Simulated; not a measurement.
# RbLuSe2: optics and band edges, part 3 of 3

Aim: levels on a fine mesh, and what follows from them: optical spectra of independent particles, band edges or the Fermi surface. Runs: cell and atoms relaxed (PAW); reference run (PAW); unstrained (PAW); all lengths changed by -0.5 % (PAW); all lengths changed by +0.5 % (PAW); z strained by -0.5 %, x and y held (PAW); z strained by +0.5 %, x and y held (PAW); equal xy, yz and zx engineering shears of -0.5 % (PAW); equal xy, yz and zx engineering shears of +0.5 % (PAW).

DFT PBEsol.

### Step 7. All lengths changed by -0.5 %, PAW

input.yaml

```yaml
crystal:
  lattice:
    - [2.03583862609, 1.1753919788, 7.80541310664]
    - [-2.03583862609, 1.1753919788, 7.80541310664]
    - [0.0, -2.3507839576, 7.80541310665]
  atoms:
    - { symbol: Rb, position: [0.0, 0.0, 0.0] }
    - { symbol: Lu, position: [0.5, 0.5, 0.5] }
    - { symbol: Se, position: [0.23143151794, 0.23143151794, 0.23143151794] }
    - { symbol: Se, position: [0.76856848206, 0.76856848206, 0.76856848206] }
kpoints:
  mp_grid: { grid: [6, 6, 6] }
scf:
  occupations: { method: fixed }
  convergence: { dr2_threshold: 1.0e-10 }
hamiltonian:
  xc: pbesol
  pseudopotentials: { kind: paw }
output:
  forces: true
  stress: true
  eigenstates:
    kpoints:
      - [0.0, 0.0, 0.0]
      - [0.0, 0.5, 0.5]
      - [0.5, 0.0, 0.5]
      - [0.5, 0.5, 0.0]
      - [-0.5, -0.5, -0.5]
      - [-0.5, 0.0, 0.0]
      - [0.0, -0.5, 0.0]
      - [0.0, 0.0, -0.5]
relax:
  f_tol: 0.002
  max_steps: 30
```

Run with:

```console
dft run input.yaml --threads 2 --pin off --max-ram 6144MiB --backend cpu --events-out ev --progress --plain --runs-dir out
```

The log of the run, shortened:

```text
[...]
Pseudopotentials: kind: paw
Pseudopotential: Rb, paw, valence charge 9, recommended cutoff 420 eV (normal), Rb.paw
Pseudopotential: Lu, paw, valence charge 25, recommended cutoff 420 eV (normal), Lu.paw
Pseudopotential: Se, paw, valence charge 16, recommended cutoff 420 eV (normal), Se.paw
Functional definition: PBEsol
[...]
Crystal: 4 atoms, lattice volume = 112.066 Å³
[...]
  F+E_penalty+E_count = -28683.62777894 eV   max|allowed force component| = 1.014e-4 eV/Å
  atoms:
    - { symbol: Rb, position: [-2.260158831190815e-35, 3.3567937593787205e-35, 5.4831746410169716e-36] }
    - { symbol: Lu, position: [0.49999999999999994, 0.49999999999999994, 0.5] }
    - { symbol: Se, position: [0.23181759197936047, 0.23181759197936047, 0.2318175919793605] }
    - { symbol: Se, position: [0.7681824080206394, 0.7681824080206394, 0.7681824080206394] }
```

Wall time 9.1 s (2 threads of Intel Xeon 6975P-C (Granite Rapids), shared host); peak memory 0.54 GiB.

Gap on the 6×6×6 mesh: 1.7123 eV.

### Step 8. All lengths changed by +0.5 %, PAW

Changes to input.yaml since step 7:

```diff
@@ -2,5 +2,5 @@
   lattice:
-    - [2.03583862609, 1.1753919788, 7.80541310664]
-    - [-2.03583862609, 1.1753919788, 7.80541310664]
-    - [0.0, -2.3507839576, 7.80541310665]
+    - [2.0562993158, 1.18720496352, 7.88385946953]
+    - [-2.0562993158, 1.18720496352, 7.88385946953]
+    - [0.0, -2.37440992703, 7.88385946953]
   atoms:
```

Run with:

```console
dft run input.yaml --threads 2 --pin off --max-ram 6144MiB --backend cpu --events-out ev --progress --plain --runs-dir out
```

The log of the run, shortened:

```text
[...]
[... 5 set-up lines as earlier in the session ...]
[...]
Crystal: 4 atoms, lattice volume = 115.479 Å³
[...]
  F+E_penalty+E_count = -28683.62832201 eV   max|allowed force component| = 1.015e-4 eV/Å
  atoms:
    - { symbol: Rb, position: [-2.768192466659127e-32, -2.7687778416607084e-32, 5.537377454496005e-32] }
    - { symbol: Lu, position: [0.49999999999999994, 0.49999999999999994, 0.5] }
    - { symbol: Se, position: [0.23103383005774064, 0.23103383005774064, 0.23103383005774064] }
    - { symbol: Se, position: [0.7689661699422594, 0.7689661699422594, 0.7689661699422592] }
```

Wall time 9.1 s (2 threads of Intel Xeon 6975P-C (Granite Rapids), shared host); peak memory 0.52 GiB.

Gap on the 6×6×6 mesh: 1.8011 eV.

### Step 9. Z strained by -0.5 %, x and y held, PAW

Changes to input.yaml since step 8:

```diff
@@ -2,5 +2,5 @@
   lattice:
-    - [2.0562993158, 1.18720496352, 7.88385946953]
-    - [-2.0562993158, 1.18720496352, 7.88385946953]
-    - [0.0, -2.37440992703, 7.88385946953]
+    - [2.04606897095, 1.18129847116, 7.80541310664]
+    - [-2.04606897095, 1.18129847116, 7.80541310664]
+    - [0.0, -2.36259694231, 7.80541310665]
   atoms:
```

Run with:

```console
dft run input.yaml --threads 2 --pin off --max-ram 6144MiB --backend cpu --events-out ev --progress --plain --runs-dir out
```

The log of the run, shortened:

```text
[...]
[... 5 set-up lines as earlier in the session ...]
[...]
Crystal: 4 atoms, lattice volume = 113.195 Å³
[...]
--- Band table (eV; the first three rows and the last of 32) ---
[...]
--- Relaxed structure (3 steps of the walk, 2 accepted, 0 SCFs on fresh bases) ---
  F+E_penalty+E_count = -28683.63062092 eV   max|allowed force component| = 1.569e-5 eV/Å
  atoms:
    - { symbol: Rb, position: [0.0, 0.0, 0.0] }
    - { symbol: Lu, position: [0.5, 0.5, 0.5] }
    - { symbol: Se, position: [0.2315796912846289, 0.2315796912846289, 0.23157969128462894] }
    - { symbol: Se, position: [0.7684203087153708, 0.7684203087153708, 0.7684203087153708] }
```

Wall time 8.5 s (2 threads of Intel Xeon 6975P-C (Granite Rapids), shared host); peak memory 0.54 GiB.

Gap on the 6×6×6 mesh: 1.7562 eV.

### Step 10. Z strained by +0.5 %, x and y held, PAW

Changes to input.yaml since step 9:

```diff
@@ -2,5 +2,5 @@
   lattice:
-    - [2.04606897095, 1.18129847116, 7.80541310664]
-    - [-2.04606897095, 1.18129847116, 7.80541310664]
-    - [0.0, -2.36259694231, 7.80541310665]
+    - [2.04606897095, 1.18129847116, 7.88385946953]
+    - [-2.04606897095, 1.18129847116, 7.88385946953]
+    - [0.0, -2.36259694231, 7.88385946953]
   atoms:
```

Run with:

```console
dft run input.yaml --threads 2 --pin off --max-ram 6144MiB --backend cpu --events-out ev --progress --plain --runs-dir out
```

The log of the run, shortened:

```text
[...]
[... 5 set-up lines as earlier in the session ...]
[...]
Crystal: 4 atoms, lattice volume = 114.333 Å³
[...]
--- Relaxed structure (3 steps of the walk, 2 accepted, 0 SCFs on fresh bases) ---
  F+E_penalty+E_count = -28683.63066884 eV   max|allowed force component| = 1.307e-5 eV/Å
  atoms:
    - { symbol: Rb, position: [9.168116848311227e-21, 9.168116848311226e-21, 9.168116848330623e-21] }
    - { symbol: Lu, position: [0.5, 0.5, 0.5000000000000001] }
    - { symbol: Se, position: [0.23127542079345656, 0.23127542079345656, 0.23127542079345656] }
    - { symbol: Se, position: [0.7687245792065435, 0.7687245792065435, 0.7687245792065436] }
```

Wall time 8.2 s (2 threads of Intel Xeon 6975P-C (Granite Rapids), shared host); peak memory 0.55 GiB.

Gap on the 6×6×6 mesh: 1.7585 eV.

### Step 11. Equal xy, yz and zx engineering shears of -0.5 %, PAW

Changes to input.yaml since step 10:

```diff
@@ -2,5 +2,5 @@
   lattice:
-    - [2.04606897095, 1.18129847116, 7.88385946953]
-    - [-2.04606897095, 1.18129847116, 7.88385946953]
-    - [0.0, -2.36259694231, 7.88385946953]
+    - [2.02350413405, 1.15657170801, 7.83656786948]
+    - [-2.06863380785, 1.16680205287, 7.84679821433]
+    - [-0.01370509836, -2.38220853304, 7.85054278044]
   atoms:
```

Run with:

```console
dft run input.yaml --threads 2 --pin off --max-ram 6144MiB --backend cpu --events-out ev --progress --plain --runs-dir out
```

The log of the run, shortened:

```text
[...]
[... 5 set-up lines as earlier in the session ...]
[...]
Crystal: 4 atoms, lattice volume = 113.762 Å³
[...]
--- Relaxed structure (3 steps of the walk, 3 accepted, 0 SCFs on fresh bases) ---
  F+E_penalty+E_count = -28683.63039212 eV   max|allowed force component| = 1.420e-4 eV/Å
  atoms:
    - { symbol: Rb, position: [0.0, 0.0, 0.0] }
    - { symbol: Lu, position: [0.5000000000000001, 0.5000000000000001, 0.5000000000000001] }
    - { symbol: Se, position: [0.23371663355672284, 0.23055652049711142, 0.23000153047702698] }
    - { symbol: Se, position: [0.7662833664432773, 0.7694434795028886, 0.769998469522973] }
```

Wall time 25 s (2 threads of Intel Xeon 6975P-C (Granite Rapids), shared host); peak memory 0.73 GiB.

Gap on the 6×6×6 mesh: 1.7459 eV.

### Step 12. Equal xy, yz and zx engineering shears of +0.5 %, PAW

Changes to input.yaml since step 11:

```diff
@@ -2,5 +2,5 @@
   lattice:
-    - [2.02350413405, 1.15657170801, 7.83656786948]
-    - [-2.06863380785, 1.16680205287, 7.84679821433]
-    - [-0.01370509836, -2.38220853304, 7.85054278044]
+    - [2.06863380785, 1.20602523431, 7.85270470669]
+    - [-2.02350413405, 1.19579488945, 7.84247436184]
+    - [0.01370509836, -2.34298535159, 7.83872979573]
   atoms:
```

Run with:

```console
dft run input.yaml --threads 2 --pin off --max-ram 6144MiB --backend cpu --events-out ev --progress --plain --runs-dir out
```

The log of the run, shortened:

```text
[...]
[... 5 set-up lines as earlier in the session ...]
[...]
Crystal: 4 atoms, lattice volume = 113.762 Å³
[...]
--- Relaxed structure (3 steps of the walk, 3 accepted, 0 SCFs on fresh bases) ---
  F+E_penalty+E_count = -28683.63041020 eV   max|allowed force component| = 1.432e-4 eV/Å
  atoms:
    - { symbol: Rb, position: [0.0, 0.0, 0.0] }
    - { symbol: Lu, position: [0.49999999999999994, 0.4999999999999999, 0.5] }
    - { symbol: Se, position: [0.22911981873832205, 0.23232626750515128, 0.2328286972603377] }
    - { symbol: Se, position: [0.7708801812616778, 0.7676737324948485, 0.7671713027396622] }
```

Wall time 25 s (2 threads of Intel Xeon 6975P-C (Granite Rapids), shared host); peak memory 0.72 GiB.

Gap on the 6×6×6 mesh: 1.7455 eV.

### Step 13. All runs together

| run | mesh | gap (eV) | direct gap (eV) | ε∞ (xx) |
| --- | --- | --- | --- | --- |
| reference run, PAW | 10×10×10 | 1.757 | 2.534 | 6.86 |

Deformation potentials: slopes of each set's centre against the top valence set, and in brackets the rate at which a degenerate set splits.

| point | side | bands | level (eV) | d/d ln V (eV) | d/d εzz (eV) | d/d shear (eV) |
| --- | --- | --- | --- | --- | --- | --- |
| Γ | valence | 2 | 0.00 | 0.00 | 0.00 | 0.00 (4.09) |
| Γ | conduction | 1 | 2.53 | -2.53 | -10.54 | 0.00 |
| F | conduction | 1 | 1.76 | 2.96 | 0.23 | 0.26 |
| F | conduction | 1 | 1.76 | 2.96 | 0.23 | -0.39 |
| F | conduction | 1 | 1.76 | 2.96 | 0.23 | 0.13 |
| T | valence | 2 | -0.12 | 0.50 | 0.99 | 0.00 (3.51) |
| T | conduction | 1 | 3.05 | -1.05 | -0.52 | 0.00 |
| L | valence | 1 | -1.07 | 0.78 | 1.40 | 3.20 |
| L | conduction | 1 | 2.20 | 2.03 | -1.31 | 0.67 |
| L | valence | 1 | -1.07 | 0.78 | 1.40 | -3.51 |
| L | conduction | 1 | 2.20 | 2.03 | -1.31 | -0.50 |
| L | valence | 1 | -1.07 | 0.78 | 1.40 | 0.31 |
| L | conduction | 1 | 2.20 | 2.03 | -1.31 | -0.17 |

### Step 14. Outcome

This closing draws on all 3 parts.

| quantity | value |
| --- | --- |
| gap (PAW) | 1.76 eV |
| least direct gap | 2.53 eV |
| ε∞ (xx, yy, zz) | 6.86, 6.86, 6.06 |
| strongest local maximum of Im εxx | 3.2 eV |
| peak of the loss function along x | 22.5 eV |
| volume deformation potential of the gap to F | 2.96 eV |

What this shows: The gap is 1.76 eV, indirect; absorption without phonons starts at 2.53 eV. It is a Kohn-Sham gap, and the spectra are not shifted. The spectra hold no excitons and no local fields. The gap to F widens as the cell expands, by 30 meV for each per cent of volume. Cautions: frozen-core PAW files fitted under PBE, their cores solved anew for the functional of the run; no spin-orbit coupling on heavy atoms; semilocal gaps are low, and what follows the gap (onsets, screening, light masses) shifts with it.
